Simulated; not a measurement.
# RbMoO3 (Pm-3m): scan of the energy under strain, by script

What does a strain cost in RbMoO3 (Pm-3m)? The task is a scan of the energy under strain, for RbMoO3 (Pm-3m).

All numbers are computed with the Python package of the program. Level of theory: DFT LDA, plane waves, PAW.

## (1) The system

It takes space group Pm-3m (No. 221, cubic). The conventional cell has a = 4.053 Å, b = 4.053 Å, c = 4.053 Å, α = 90.00°, β = 90.00°, γ = 90.00°. Rb (site symmetry m-3m) has 12 O at 2.87 Å as nearest neighbours. Mo (site symmetry m-3m) has 6 O at 2.03 Å as nearest neighbours. O (site symmetry 4/mmm) is surrounded by 2 Mo at 2.03 Å and 4 Rb at 2.87 Å.

The script holds or builds the structure itself.

## (2) Script

strain_rbmoo3.py reads:

```python
"""A shear strain scan of RbMoO3."""

import dft as az
import numpy as np
from tabulate import tabulate

VECTORS = np.array([
    [4.052919, 0.0, 0.0],
    [0.0, 4.052919, 0.0],
    [0.0, 0.0, 4.052919],
])
SITES = [
    ("Rb", (0.5, 0.5, 0.5)),
    ("Mo", (0.0, 0.0, 0.0)),
    ("O", (0.5, 0.0, 0.0)),
    ("O", (0.0, 0.5, 0.0)),
    ("O", (0.0, 0.0, 0.5)),
]


def on_lattice(cell):
    crystal = az.Crystal(lattice=az.Lattice.of(cell))
    for symbol, position in SITES:
        crystal = crystal.atom(symbol, position)
    return crystal

# clamped ions: the fractional positions stay as typed
values = np.linspace(-0.05, 0.05, 7)
energies = []
for d in values:
    strain = np.array([[0, d / 2, 0], [d / 2, 0, 0], [0, 0, 0]])
    cell = VECTORS @ (np.eye(3) + strain)
    calculation = on_lattice(cell).calculation()
    calculation = calculation.functional("lda")
    calculation = calculation.accuracy("low")
    calculation = calculation.occupations("Marzari-Vanderbilt")
    calculation = calculation.basis(520).kpoints(9, 9, 9)
    calculation = calculation.stress()
    report = calculation.run(threads=1, backend="cpu").report
    energies.append(report["free_energy_ev"] / len(SITES))
    s = report["stress_gpa"]
    print(f"d = {d:+.4f}  stress xx yy zz xy (GPa, compression positive): {s[0][0]:8.3f} {s[1][1]:8.3f} {s[2][2]:8.3f} {s[0][1]:8.3f}")
energies = np.array(energies)

print(tabulate(zip(values, 1000 * (energies - energies.min())), headers=["strain", "dE (meV/atom)"], floatfmt=".3f"))
curvature = 2 * np.polyfit(values, energies, 3)[1]
volume = abs(np.linalg.det(VECTORS)) / len(SITES)
print(f"d2E/dd2 over the volume: {curvature / volume * 160.21766:.1f} GPa")
```

## (3) What the engine is handed

The package turns the script's settings into the engine's input (first run):

```yaml
crystal:
  lattice:
    - [4.052919, -0.10132297500000001, 0.0]
    - [-0.10132297500000001, 4.052919, 0.0]
    - [0.0, 0.0, 4.052919]
  atoms:
    - { symbol: Rb, position: [0.5, 0.5, 0.5] }
    - { symbol: Mo, position: [0.0, 0.0, 0.0] }
    - { symbol: O, position: [0.5, 0.0, 0.0] }
    - { symbol: O, position: [0.0, 0.5, 0.0] }
    - { symbol: O, position: [0.0, 0.0, 0.5] }
accuracy: low
basis:
  ecutwfc: 520.0
kpoints:
  mp_grid:
    grid: [9, 9, 9]
hamiltonian:
  xc: lda
scf:
  occupations:
    method: cold
output:
  stress: true
```

## (4) Launch

Launch:

```
$ python strain_rbmoo3.py
```

Output:

```text
d = -0.0500  stress xx yy zz xy (GPa, compression positive):  -17.551  -17.551  -17.675    5.146
d = -0.0333  stress xx yy zz xy (GPa, compression positive):  -17.651  -17.651  -17.706    3.422
d = -0.0167  stress xx yy zz xy (GPa, compression positive):  -17.710  -17.710  -17.724    1.708
d = +0.0000  stress xx yy zz xy (GPa, compression positive):  -17.730  -17.730  -17.730   -0.000
d = +0.0167  stress xx yy zz xy (GPa, compression positive):  -17.710  -17.710  -17.724   -1.708
d = +0.0333  stress xx yy zz xy (GPa, compression positive):  -17.651  -17.651  -17.706   -3.422
d = +0.0500  stress xx yy zz xy (GPa, compression positive):  -17.551  -17.551  -17.675   -5.146
  strain    dE (meV/atom)
--------  ---------------
  -0.050            9.750
  -0.033            4.326
  -0.017            1.080
   0.000            0.000
   0.017            1.080
   0.033            4.326
   0.050            9.750
d2E/dd2 over the volume: 93.9 GPa
```

Wall time 83 s (1 thread of Arm Neoverse V2, shared host); peak memory 0.56 GiB.

## (5) Inputs of later runs

The engine's inputs for some of the other runs:

Run 3, against run 1:

```diff
@@ -3,2 +3,2 @@
-    - [4.052919, -0.10132297500000001, 0.0]
-    - [-0.10132297500000001, 4.052919, 0.0]
+    - [4.052919, -0.03377432500000001, 0.0]
+    - [-0.03377432500000001, 4.052919, 0.0]
```

Run 4, against run 1:

```diff
@@ -3,2 +3,2 @@
-    - [4.052919, -0.10132297500000001, 0.0]
-    - [-0.10132297500000001, 4.052919, 0.0]
+    - [4.052919, 0.0, 0.0]
+    - [0.0, 4.052919, 0.0]
```

Run 6, against run 1:

```diff
@@ -3,2 +3,2 @@
-    - [4.052919, -0.10132297500000001, 0.0]
-    - [-0.10132297500000001, 4.052919, 0.0]
+    - [4.052919, 0.06754864999999999, 0.0]
+    - [0.06754864999999999, 4.052919, 0.0]
```

## (6) The engine's runs

From the records of these 7 runs:

| run | strain | energy from run 4 (meV/atom) | pressure (GPa) | SCF cycles | CPU time (s) |
| --- | --- | --- | --- | --- | --- |
| 1 | -0.050 | 9.75 | -17.59 | 7 | 13 |
| 2 | -0.033 | 4.33 | -17.67 | 7 | 13 |
| 3 | -0.017 | 1.08 | -17.72 | 7 | 13 |
| 4 | 0.000 | 0.00 | -17.73 | 7 | 3.7 |
| 5 | 0.017 | 1.08 | -17.72 | 7 | 13 |
| 6 | 0.033 | 4.33 | -17.67 | 7 | 13 |
| 7 | 0.050 | 9.75 | -17.59 | 7 | 13 |

Energies are free energies F = E - TS of the smeared occupations. 

## (7) Results

```
                  quantity          value
curvature under the strain       93.9 GPa
             runs compared              7
           range of energy  9.75 meV/atom
      lowest point, strain          0.000
```

What this shows: Against the unstrained cell the energy per atom changes by +9.75 meV at one end of the scan and +9.75 meV at the other, and its second derivative over the volume is 93.9 GPa. Caveats:
- The cell holds an odd number of electrons and is run without spin, so a magnetic state may lie lower.
- The curvature belongs to this strain pattern and to the cell's stress; it equals a single elastic constant only for simple patterns.
- In a metal a curvature from energy changes of a few meV or less hangs on mesh and smearing, in size and even in sign.
- At these settings the cell as given stands under about -18 GPa, so it isn't at this functional's equilibrium volume.
- This cell is a computed structure, which may not be the phase found in nature.
- The ions keep their fractional positions (clamped ions).
